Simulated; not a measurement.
Program: an electronic-structure code.

input.yaml

```yaml
accuracy: low
crystal:
  lattice:
    - [0.0, 5.750182, 5.750182]
    - [5.750182, 0.0, 5.750182]
    - [5.750182, 5.750182, 0.0]
  atoms:
    - { symbol: Ga, position: [-0.02308687, -0.01032701, 0.0360839] }
    - { symbol: As, position: [0.12384026, 0.11769099, 0.13865191] }
    - { symbol: Ga, position: [0.01781354, 0.00915243, 0.52235333] }
    - { symbol: As, position: [0.1089504, 0.14485516, 0.66220953] }
    - { symbol: Ga, position: [0.02161873, 0.47437493, -0.03940698] }
    - { symbol: As, position: [0.15370793, 0.62288009, 0.06402532] }
    - { symbol: Ga, position: [-0.04106613, 0.48786285, 0.44548859] }
    - { symbol: As, position: [0.0814019, 0.60505913, 0.6024288] }
    - { symbol: Ga, position: [0.54474302, -5.865e-05, -0.03396693] }
    - { symbol: As, position: [0.61659133, 0.11750549, 0.15263196] }
    - { symbol: Ga, position: [0.50519464, 0.03192713, 0.50755939] }
    - { symbol: As, position: [0.63956768, 0.16841657, 0.59544484] }
    - { symbol: Ga, position: [0.56417763, 0.47284307, 0.00041899] }
    - { symbol: As, position: [0.65473303, 0.61868627, 0.14662412] }
    - { symbol: Ga, position: [0.43950934, 0.51961505, 0.54626939] }
    - { symbol: As, position: [0.5843712, 0.64262267, 0.64930622] }
    - { symbol: Ga, position: [0.26315526, 0.72841929, 0.24369037] }
basis:
  ecutwfc: 420.0
kpoints:
  mp_grid: { grid: [2, 2, 2] }
hamiltonian:
  xc: pbe
scf:
  occupations: { method: fermi_dirac, width: 0.15 }
  lower_state_search: "off"
  max_iter: 88
md:
  timestep: 3
  n_steps: 25
  ensemble: nve
  temperature: 840.0
  initial_velocities: maxwell_boltzmann
  seed: 700190
  friction: 0.01
```

Run as:

```bash
$ dft run input.yaml --threads 2 --pin off --max-ram 5120MiB --backend cpu --events-out ev --progress --plain --runs-dir out
```

Question: What does the program answer?

Answer: The input was rejected before any iteration.

```
Error: invalid value for `md.friction`: only applies to ensemble: nvt_langevin or npt_langevin — drop it or switch ensemble
```

Cost: the PBE dynamics run behind this (17 atoms in its input) lasted 0.03 s of wall time on 2 threads of Intel Xeon 6975P-C (Granite Rapids). The host was shared, so the time is rough. The program was a development build.
